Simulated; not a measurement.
**C₂H₆F₄MoO₂: single points with varied inputs**

How do the results and run time of C₂H₆F₄MoO₂ respond when the settings are drawn wide?

Program: an electronic-structure code, Gaussian basis. Level of theory: the settings change from run to run. These are calculated values, not measurements.

### 1 The molecule

The geometry comes from an earlier relaxation with PBE0-D4 in a triple-zeta def2 set; it is a stationary point, not always the lowest conformer. Mo takes a core potential in def2 sets; no spin-orbit term is included.

15 atoms, charge 0, spin multiplicity 1.

Atoms are counted from 1 here; the program's logs count them from 0.

Bond lengths: C1–O2 1.397 Å, C1–H10 1.092 Å, C1–H11 1.092 Å, C1–H12 1.094 Å, O2–Mo3 1.810 Å, Mo3–F4 1.861 Å, Mo3–F5 1.861 Å, Mo3–F6 1.856 Å, Mo3–F7 1.856 Å, Mo3–O8 1.810 Å, O8–C9 1.397 Å, C9–H13 1.092 Å, C9–H14 1.094 Å, C9–H15 1.092 Å. Angles: O2–C1–H10 109.0°, O2–C1–H11 109.0°, O2–C1–H12 108.9°, H10–C1–H11 109.7°, H10–C1–H12 110.2°, H11–C1–H12 110.1°, C1–O2–Mo3 142.4°, O2–Mo3–F4 172.3°, O2–Mo3–F5 87.7°, O2–Mo3–F6 91.5°, O2–Mo3–F7 92.4°, O2–Mo3–O8 99.9°, F4–Mo3–F5 84.6°, F4–Mo3–F6 87.5°, F4–Mo3–F7 88.0°, F4–Mo3–O8 87.7°, F5–Mo3–F6 88.1°, F5–Mo3–F7 87.4° and more.

### 2 HSE06/x2c-TZVPPall

Contents of in.yaml:

```yaml
crystal:
  periodic: [false, false, false]
  atoms:
    - {symbol: C, position_ang: [-2.257802, 1.176743, 1.272862]}
    - {symbol: O, position_ang: [-1.178337, 0.771533, 0.484512]}
    - {symbol: Mo, position_ang: [0.107898, -0.495463, 0.354448]}
    - {symbol: F, position_ang: [1.337729, -1.890345, 0.434153]}
    - {symbol: F, position_ang: [-0.654874, -1.317271, 1.840192]}
    - {symbol: F, position_ang: [1.213829, 0.437190, 1.516733]}
    - {symbol: F, position_ang: [-0.964273, -1.587891, -0.695404]}
    - {symbol: O, position_ang: [0.997340, 0.110335, -1.101061]}
    - {symbol: C, position_ang: [2.048641, -0.202509, -1.965826]}
    - {symbol: H, position_ang: [-3.146157, 1.258633, 0.642804]}
    - {symbol: H, position_ang: [-2.028805, 2.148945, 1.715488]}
    - {symbol: H, position_ang: [-2.420828, 0.434685, 2.060399]}
    - {symbol: H, position_ang: [2.741945, 0.640590, -2.000917]}
    - {symbol: H, position_ang: [2.559660, -1.096231, -1.595050]}
    - {symbol: H, position_ang: [1.644044, -0.388952, -2.963333]}
basis:
  gaussian: {orbitals: x2c-TZVPPall}
hamiltonian: {xc: {name: HSE06}}
```

Command:

```bash
$ dft run in.yaml --threads 4 --pin off --events-out ev --progress --plain --max-ram 66560MiB --backend cuda --devices 0, --max-vram 37GiB
```

The program printed:

```text
Functional definition: HSE06
  name "HSE06"
  cite "Heyd, Scuseria & Ernzerhof, J. Chem. Phys. 118, 8207 (2003) doi:10.1063/1.1564060"
  cite "Krukau, Vydrov, Izmaylov & Scuseria, J. Chem. Phys. 125, 224106 (2006) doi:10.1063/1.2404663"
  cite "Heyd & Scuseria, J. Chem. Phys. 120, 7274 (2004) doi:10.1063/1.1668634"
  cite "Ernzerhof & Perdew, J. Chem. Phys. 109, 3313 (1998) doi:10.1063/1.476928"
  cite "Perdew, Burke & Ernzerhof, Phys. Rev. Lett. 77, 3865 (1996) doi:10.1103/PhysRevLett.77.3865"
  parent pbe
  parameter a = 0.25
  parameter omega = 0.11/bohr
  # The whole range is PBE's own exchange, as in plane waves. The composition of these papers is wPBEh.
  exchange = pbe_x - a*pbe_x_sr(omega) + a*exact_x_sr(omega)
  correlation = pbe_c
2249 factors; their error is unknown
152 factors; integrals over basis functions are off by at most 3.7e-7 eV
mean field evaluation 1: about -127278.1720 eV, gradient 1.1e2 eV
mean field evaluation 2: about -127026.2120 eV, gradient 4.1e2 eV
mean field evaluation 4: about -127293.8180 eV, gradient 5.1e1 eV
mean field evaluation 8: about -127298.2012 eV, gradient 1.2e-1 eV
mean field evaluation 16: about -127298.4011 eV, gradient 2.3e-3 eV
mean field -127298.40107978 eV, -4678.1299537267 hartree, gradient 1.9e-5 eV, S^2 0.000000; 0 other end points of the search recorded, 0 dependent functions left out
reference -127298.40115910 eV, -4678.1299566415 hartree; 56, 56 occupied and 355, 355 virtual orbitals, 2249 factors
Total energy: -127298.40115910 eV, -4678.1299566415 hartree
Relativity: scalar
```

Run time: 14 s. Hardware: 1 × H100 (card shared with other runs) with 4 threads of AMD EPYC 7R13, shared host; peak host memory 0.93 GiB.

### 3 wPBEh/def2-TZVPD

Set apart from the defaults: multiplicity 3, atoms shaken by 0.15 Å.

Contents of in.yaml:

```yaml
crystal:
  periodic: [false, false, false]
  atoms:
    - {symbol: C, position_ang: [-2.090988, 1.091034, 1.266494]}
    - {symbol: O, position_ang: [-1.343784, 0.808848, 0.527147]}
    - {symbol: Mo, position_ang: [0.001329, -0.357909, 0.170017]}
    - {symbol: F, position_ang: [1.289655, -2.033624, -0.022683]}
    - {symbol: F, position_ang: [-0.947165, -1.580842, 2.074673]}
    - {symbol: F, position_ang: [1.221936, 0.658318, 1.410163]}
    - {symbol: F, position_ang: [-1.091946, -1.369657, -0.648115]}
    - {symbol: O, position_ang: [0.968336, 0.232971, -1.061806]}
    - {symbol: C, position_ang: [2.041834, -0.107449, -1.817437]}
    - {symbol: H, position_ang: [-3.138146, 1.076069, 0.864975]}
    - {symbol: H, position_ang: [-1.975202, 2.364500, 1.575134]}
    - {symbol: H, position_ang: [-2.577891, 0.483065, 1.883276]}
    - {symbol: H, position_ang: [2.633624, 0.734918, -1.975597]}
    - {symbol: H, position_ang: [2.758687, -1.175675, -1.831533]}
    - {symbol: H, position_ang: [1.533212, -0.084608, -3.128787]}
basis:
  gaussian: {orbitals: def2-TZVPD}
magnetization: {spin_polarized: true, initial_magnetization: 2}
hamiltonian: {xc: {name: wPBEh}}
output: {forces: true}
```

The command is unchanged.

The program printed, shortened:

```text
Functional definition: wPBEh
  name "wPBEh"
  cite "Heyd, Scuseria & Ernzerhof, J. Chem. Phys. 118, 8207 (2003) doi:10.1063/1.1564060"
  cite "Krukau, Vydrov, Izmaylov & Scuseria, J. Chem. Phys. 125, 224106 (2006) doi:10.1063/1.2404663"
  cite "Heyd & Scuseria, J. Chem. Phys. 120, 7274 (2004) doi:10.1063/1.1668634"
  cite "Ernzerhof & Perdew, J. Chem. Phys. 109, 3313 (1998) doi:10.1063/1.476928"
  cite "Perdew, Burke & Ernzerhof, Phys. Rev. Lett. 77, 3865 (1996) doi:10.1103/PhysRevLett.77.3865"
  parent pbe
[...]
2188 factors; their error is unknown
200 factors; integrals over basis functions are off by at most 1.1e-6 eV
[...]
mean field -18974.77220866 eV, -697.3100171057 hartree, gradient 9.4e-6 eV, S^2 2.009074; 10 other end points of the search recorded, 0 dependent functions left out
[...]
Atom 5 at     1.221936     0.658318     1.410163 Å, force    -1.680466    -1.052444    -0.790494 eV/Å
Atom 6 at    -1.091946    -1.369657    -0.648115 Å, force    -4.233342    -3.144447    -2.748525 eV/Å
Atom 7 at     0.968336     0.232971    -1.061806 Å, force     2.602102     1.815483    -3.815561 eV/Å
Atom 8 at     2.041834    -0.107449    -1.817437 Å, force     0.368276    -2.919237    -6.490114 eV/Å
Atom 9 at    -3.138146     1.076069     0.864975 Å, force    -1.798924     0.825732    -1.019939 eV/Å
Atom 10 at    -1.975202     2.364500     1.575134 Å, force    -0.866043    -3.234645    -0.021318 eV/Å
Atom 11 at    -2.577891     0.483065     1.883276 Å, force    -1.181207    -3.967402     4.573819 eV/Å
Atom 12 at     2.633624     0.734918    -1.975597 Å, force     1.426491     1.430622     0.496251 eV/Å
Atom 13 at     2.758687    -1.175675    -1.831533 Å, force    -2.862439     2.979345     1.109030 eV/Å
Atom 14 at     1.533212    -0.084608    -3.128787 Å, force     1.343989    -0.498430     3.733983 eV/Å
Dipole moment:    -0.779566     1.322934    -0.951205 e Å
```

It took 35 s on 1 × H100 (card shared with other runs) with 4 threads of AMD EPYC 7R13, shared host; peak host memory 1.1 GiB.

Largest force 20.860 eV/Å, dipole 8.68 D, ⟨S²⟩ 2.009.

### 4 B97/def2-TZVPD

Set apart from the defaults: charge +1, multiplicity 2.

Contents of in.yaml:

```yaml
crystal:
  periodic: [false, false, false]
  atoms:
    - {symbol: C, position_ang: [-2.257802, 1.176743, 1.272862]}
    - {symbol: O, position_ang: [-1.178337, 0.771533, 0.484512]}
    - {symbol: Mo, position_ang: [0.107898, -0.495463, 0.354448]}
    - {symbol: F, position_ang: [1.337729, -1.890345, 0.434153]}
    - {symbol: F, position_ang: [-0.654874, -1.317271, 1.840192]}
    - {symbol: F, position_ang: [1.213829, 0.437190, 1.516733]}
    - {symbol: F, position_ang: [-0.964273, -1.587891, -0.695404]}
    - {symbol: O, position_ang: [0.997340, 0.110335, -1.101061]}
    - {symbol: C, position_ang: [2.048641, -0.202509, -1.965826]}
    - {symbol: H, position_ang: [-3.146157, 1.258633, 0.642804]}
    - {symbol: H, position_ang: [-2.028805, 2.148945, 1.715488]}
    - {symbol: H, position_ang: [-2.420828, 0.434685, 2.060399]}
    - {symbol: H, position_ang: [2.741945, 0.640590, -2.000917]}
    - {symbol: H, position_ang: [2.559660, -1.096231, -1.595050]}
    - {symbol: H, position_ang: [1.644044, -0.388952, -2.963333]}
basis:
  gaussian: {orbitals: def2-TZVPD}
total_charge: 1
magnetization: {spin_polarized: true, initial_magnetization: 1}
hamiltonian: {xc: {name: B97}}
```

Launched as before.

The program printed, shortened:

```text
Functional definition: B97
  name "B97"
  cite "Becke, J. Chem. Phys. 107, 8554 (1997) doi:10.1063/1.475007"
[...]
      + integral(e_c_pw_opposite_spin*poly(b97_u_opposite, cos0, cos1, cos2))
2181 factors; their error is unknown
[...]
mean field -18985.44162434 eV, -697.7021109000 hartree, gradient 9.6e-6 eV, S^2 0.787849; 8 other end points of the search recorded, 0 dependent functions left out
reference -18985.44167085 eV, -697.7021126092 hartree; 42, 41 occupied and 366, 367 virtual orbitals, 2181 factors
Total energy: -18985.44167085 eV, -697.7021126092 hartree
```

Wall time 26 s (1 × H100 (card shared with other runs) with 4 threads of AMD EPYC 7R13, shared host); peak host memory 1.2 GiB.

⟨S²⟩ 0.788.

### 5 wPBEh/cc-pVTZ-DK

Set apart from the defaults: coordinates scaled by 1.05, a grid of angular degree 23.

Contents of in.yaml:

```yaml
crystal:
  periodic: [false, false, false]
  atoms:
    - {symbol: C, position_ang: [-2.370692, 1.235580, 1.336505]}
    - {symbol: O, position_ang: [-1.237254, 0.810109, 0.508738]}
    - {symbol: Mo, position_ang: [0.113293, -0.520236, 0.372170]}
    - {symbol: F, position_ang: [1.404616, -1.984862, 0.455861]}
    - {symbol: F, position_ang: [-0.687617, -1.383135, 1.932202]}
    - {symbol: F, position_ang: [1.274521, 0.459050, 1.592570]}
    - {symbol: F, position_ang: [-1.012487, -1.667286, -0.730174]}
    - {symbol: O, position_ang: [1.047207, 0.115852, -1.156114]}
    - {symbol: C, position_ang: [2.151073, -0.212634, -2.064118]}
    - {symbol: H, position_ang: [-3.303465, 1.321564, 0.674944]}
    - {symbol: H, position_ang: [-2.130245, 2.256392, 1.801263]}
    - {symbol: H, position_ang: [-2.541869, 0.456419, 2.163419]}
    - {symbol: H, position_ang: [2.879042, 0.672619, -2.100963]}
    - {symbol: H, position_ang: [2.687643, -1.151042, -1.674803]}
    - {symbol: H, position_ang: [1.726246, -0.408400, -3.111500]}
basis:
  gaussian: {orbitals: cc-pVTZ-DK, final_grid: {core_spheres: 8, valence_spheres: 7, degree: 23}}
hamiltonian: {xc: {name: wPBEh}}
```

Same command.

The program printed, shortened:

```text
Functional definition: wPBEh
  name "wPBEh"
  cite "Heyd, Scuseria & Ernzerhof, J. Chem. Phys. 118, 8207 (2003) doi:10.1063/1.1564060"
  cite "Krukau, Vydrov, Izmaylov & Scuseria, J. Chem. Phys. 125, 224106 (2006) doi:10.1063/1.2404663"
  cite "Heyd & Scuseria, J. Chem. Phys. 120, 7274 (2004) doi:10.1063/1.1668634"
  cite "Ernzerhof & Perdew, J. Chem. Phys. 109, 3313 (1998) doi:10.1063/1.476928"
  cite "Perdew, Burke & Ernzerhof, Phys. Rev. Lett. 77, 3865 (1996) doi:10.1103/PhysRevLett.77.3865"
  parent pbe
[...]
2340 factors; their error is unknown
158 factors; integrals over basis functions are off by at most 4.9e-7 eV
[...]
mean field -127295.32866069 eV, -4678.0170444076 hartree, gradient 6.3e-5 eV, S^2 0.000000; 0 other end points of the search recorded, 0 dependent functions left out
reference -127295.32875531 eV, -4678.0170478849 hartree; 56, 56 occupied and 345, 345 virtual orbitals, 2340 factors
Total energy: -127295.32875531 eV, -4678.0170478849 hartree
Relativity: scalar
```

It took 7.5 s on 1 × H100 (card shared with other runs) with 4 threads of AMD EPYC 7R13, shared host; peak host memory 0.94 GiB.

### 6 revPBE0/def2-SVP

Set apart from the defaults: a point charge of -1.00 e beside it, relativity set to scalar.

Contents of in.yaml:

```yaml
crystal:
  periodic: [false, false, false]
  atoms:
    - {symbol: C, position_ang: [-2.257802, 1.176743, 1.272862]}
    - {symbol: O, position_ang: [-1.178337, 0.771533, 0.484512]}
    - {symbol: Mo, position_ang: [0.107898, -0.495463, 0.354448]}
    - {symbol: F, position_ang: [1.337729, -1.890345, 0.434153]}
    - {symbol: F, position_ang: [-0.654874, -1.317271, 1.840192]}
    - {symbol: F, position_ang: [1.213829, 0.437190, 1.516733]}
    - {symbol: F, position_ang: [-0.964273, -1.587891, -0.695404]}
    - {symbol: O, position_ang: [0.997340, 0.110335, -1.101061]}
    - {symbol: C, position_ang: [2.048641, -0.202509, -1.965826]}
    - {symbol: H, position_ang: [-3.146157, 1.258633, 0.642804]}
    - {symbol: H, position_ang: [-2.028805, 2.148945, 1.715488]}
    - {symbol: H, position_ang: [-2.420828, 0.434685, 2.060399]}
    - {symbol: H, position_ang: [2.741945, 0.640590, -2.000917]}
    - {symbol: H, position_ang: [2.559660, -1.096231, -1.595050]}
    - {symbol: H, position_ang: [1.644044, -0.388952, -2.963333]}
basis:
  gaussian: {orbitals: def2-SVP, point_charges: [{charge: -1.00, position_ang: [6.864, 0.793, -0.014]}]}
hamiltonian: {xc: {name: revPBE0}, pseudopotentials: {relativity: scalar}}
```

Command:

```bash
$ dft run in.yaml --threads 4 --pin off --events-out ev --progress --plain --max-ram 66560MiB --backend cpu
```

The program printed, shortened:

```text
Functional definition: revPBE0
  name "revPBE0"
  cite "Zhang & Yang, Phys. Rev. Lett. 80, 890 (1998) doi:10.1103/PhysRevLett.80.890"
  cite "Adamo & Barone, J. Chem. Phys. 110, 6158 (1999) doi:10.1063/1.478522"
  cite "Perdew, Burke & Ernzerhof, Phys. Rev. Lett. 77, 3865 (1996) doi:10.1103/PhysRevLett.77.3865"
[...]
1884 factors; their error is unknown
[...]
mean field -18984.96992022 eV, -697.6847760931 hartree, gradient 8.5e-5 eV, S^2 0.000000; 0 other end points of the search recorded, 0 dependent functions left out
reference -18984.96999071 eV, -697.6847786837 hartree; 42, 42 occupied and 131, 131 virtual orbitals, 1884 factors
Total energy: -18984.96999071 eV, -697.6847786837 hartree
Relativity: scalar
```

It took 2.8 s on 4 threads of AMD EPYC 7R13, shared host; peak memory 0.52 GiB.

### 7 r2SCANh/def2-SVPD

This run has D3(BJ) dispersion, the search for lower states set to light.

in.yaml: that of step 6 with these lines changed.

```diff
@@ -19,3 +19,5 @@
 basis:
-  gaussian: {orbitals: def2-SVP, point_charges: [{charge: -1.00, position_ang: [6.864, 0.793, -0.014]}]}
-hamiltonian: {xc: {name: revPBE0}, pseudopotentials: {relativity: scalar}}
+  gaussian: {orbitals: def2-SVPD}
+hamiltonian: {xc: {name: r2SCANh}, dispersion: d3bj}
+scf: {lower_state_search: light}
+output: {forces: true}
```

The command is unchanged.

The program printed, shortened:

```text
Warning: the engine holds no damping parameters fitted to this dispersion correction and functional, so the run takes those fitted to r2scanh beside the three-body term, which d3bj leaves out (hamiltonian.dispersion, under Limitations)
Functional definition: r2SCANh
  name "r2SCANh"
  cite "Bursch, Neugebauer, Ehlert & Grimme, J. Chem. Phys. 156, 134105 (2022) doi:10.1063/5.0086040"
  cite "Furness, Kaplan, Ning, Perdew & Sun, J. Phys. Chem. Lett. 11, 8208 (2020) doi:10.1021/acs.jpclett.0c02405"
  cite "Furness, Kaplan, Ning, Perdew & Sun, J. Phys. Chem. Lett. 11, 9248 (2020) doi:10.1021/acs.jpclett.0c03077"
  parent r2scan
[...]
2138 factors; their error is unknown
[...]
mean field -18974.35931150 eV, -697.2948434150 hartree, gradient 3.3e-5 eV, S^2 0.000000; 0 other end points of the search recorded, 0 dependent functions left out
[...]
reference -18974.35933144 eV, -697.2948441478 hartree; 42, 42 occupied and 218, 218 virtual orbitals, 2138 factors
[...]
Atom 4 at    -0.654874    -1.317271     1.840192 Å, force    -0.120974    -0.075296     0.192079 eV/Å
Atom 5 at     1.213829     0.437190     1.516733 Å, force     0.128945     0.113737     0.140524 eV/Å
Atom 6 at    -0.964273    -1.587891    -0.695404 Å, force    -0.124870    -0.125664    -0.129735 eV/Å
Atom 7 at     0.997340     0.110335    -1.101061 Å, force     0.149588     0.125241    -0.269202 eV/Å
Atom 8 at     2.048641    -0.202509    -1.965826 Å, force    -0.088024     0.029003     0.065388 eV/Å
Atom 9 at    -3.146157     1.258633     0.642804 Å, force    -0.154422     0.014295    -0.109273 eV/Å
Atom 10 at    -2.028805     2.148945     1.715488 Å, force     0.039366     0.166343     0.075505 eV/Å
Atom 11 at    -2.420828     0.434685     2.060399 Å, force    -0.009020    -0.143092     0.129383 eV/Å
Atom 12 at     2.741945     0.640590    -2.000917 Å, force     0.121472     0.147618    -0.006257 eV/Å
Atom 13 at     2.559660    -1.096231    -1.595050 Å, force     0.073504    -0.159097     0.084456 eV/Å
Atom 14 at     1.644044    -0.388952    -2.963333 Å, force    -0.069864    -0.032091    -0.171952 eV/Å
Dipole moment:    -0.157771     0.737935    -0.523896 e Å
```

Run time: 11 s. Hardware: 4 threads of AMD EPYC 7R13, shared host; peak memory 1.2 GiB.

Largest force 0.333 eV/Å, dipole 4.41 D.

### 8 HSE06/x2c-TZVPPall

This run has charge -1, multiplicity 2, a point charge of 2.00 e beside it, D3(BJ) dispersion, relativity set to none.

in.yaml: that of step 7 with these lines changed.

```diff
@@ -19,5 +19,6 @@
 basis:
-  gaussian: {orbitals: def2-SVPD}
-hamiltonian: {xc: {name: r2SCANh}, dispersion: d3bj}
-scf: {lower_state_search: light}
+  gaussian: {orbitals: x2c-TZVPPall, point_charges: [{charge: 2.00, position_ang: [5.621, -0.057, -0.949]}]}
+total_charge: -1
+magnetization: {spin_polarized: true, initial_magnetization: 1}
+hamiltonian: {xc: {name: HSE06}, dispersion: d3bj, pseudopotentials: {relativity: none}}
 output: {forces: true}
```

Command:

```bash
$ dft run in.yaml --threads 4 --pin off --events-out ev --progress --plain --max-ram 66560MiB --backend cuda --devices 0, --max-vram 37GiB
```

The program printed, shortened:

```text
Functional definition: HSE06
  name "HSE06"
  cite "Heyd, Scuseria & Ernzerhof, J. Chem. Phys. 118, 8207 (2003) doi:10.1063/1.1564060"
  cite "Krukau, Vydrov, Izmaylov & Scuseria, J. Chem. Phys. 125, 224106 (2006) doi:10.1063/1.2404663"
  cite "Heyd & Scuseria, J. Chem. Phys. 120, 7274 (2004) doi:10.1063/1.1668634"
  cite "Ernzerhof & Perdew, J. Chem. Phys. 109, 3313 (1998) doi:10.1063/1.476928"
  cite "Perdew, Burke & Ernzerhof, Phys. Rev. Lett. 77, 3865 (1996) doi:10.1103/PhysRevLett.77.3865"
  parent pbe
[...]
  # The whole range is PBE's own exchange, as in plane waves. The composition of these papers is wPBEh.
[...]
2321 factors; their error is unknown
148 factors; integrals over basis functions are off by at most 3.7e-7 eV
[...]
mean field -124184.91919084 eV, -4563.7116047017 hartree, gradient 9.1e-6 eV, S^2 0.755789; 7 other end points of the search recorded, 0 dependent functions left out
[...]
WARN: the results are in doubt because the basis set is contracted for relativity, which is off
[...]
Atom 5 at     1.213829     0.437190     1.516733 Å, force     1.866730     1.198481     1.293396 eV/Å
Atom 6 at    -0.964273    -1.587891    -0.695404 Å, force    -0.610358    -0.967510    -1.108990 eV/Å
Atom 7 at     0.997340     0.110335    -1.101061 Å, force     2.367590    -0.075634    -2.721659 eV/Å
Atom 8 at     2.048641    -0.202509    -1.965826 Å, force    -2.320363     0.166609     1.786207 eV/Å
Atom 9 at    -3.146157     1.258633     0.642804 Å, force    -0.021133    -0.115075     0.023262 eV/Å
Atom 10 at    -2.028805     2.148945     1.715488 Å, force     0.055711    -0.078341     0.118216 eV/Å
Atom 11 at    -2.420828     0.434685     2.060399 Å, force    -0.146966     0.118526     0.089455 eV/Å
Atom 12 at     2.741945     0.640590    -2.000917 Å, force     1.251123     0.581908    -0.012931 eV/Å
Atom 13 at     2.559660    -1.096231    -1.595050 Å, force     0.432855    -0.543917    -0.072007 eV/Å
Atom 14 at     1.644044    -0.388952    -2.963333 Å, force     0.181520    -0.054059     0.012465 eV/Å
Dipole moment:    -1.521396     0.568053     0.041400 e Å
In doubt: the basis set is contracted for relativity, which is off
```

Run time: 32 s. Hardware: 1 × H100 (card shared with other runs) with 4 threads of AMD EPYC 7R13, shared host; peak host memory 1.3 GiB.

Largest force 4.272 eV/Å, ⟨S²⟩ 0.756. The log holds a warning on this run.

[end of part 1 of 2]
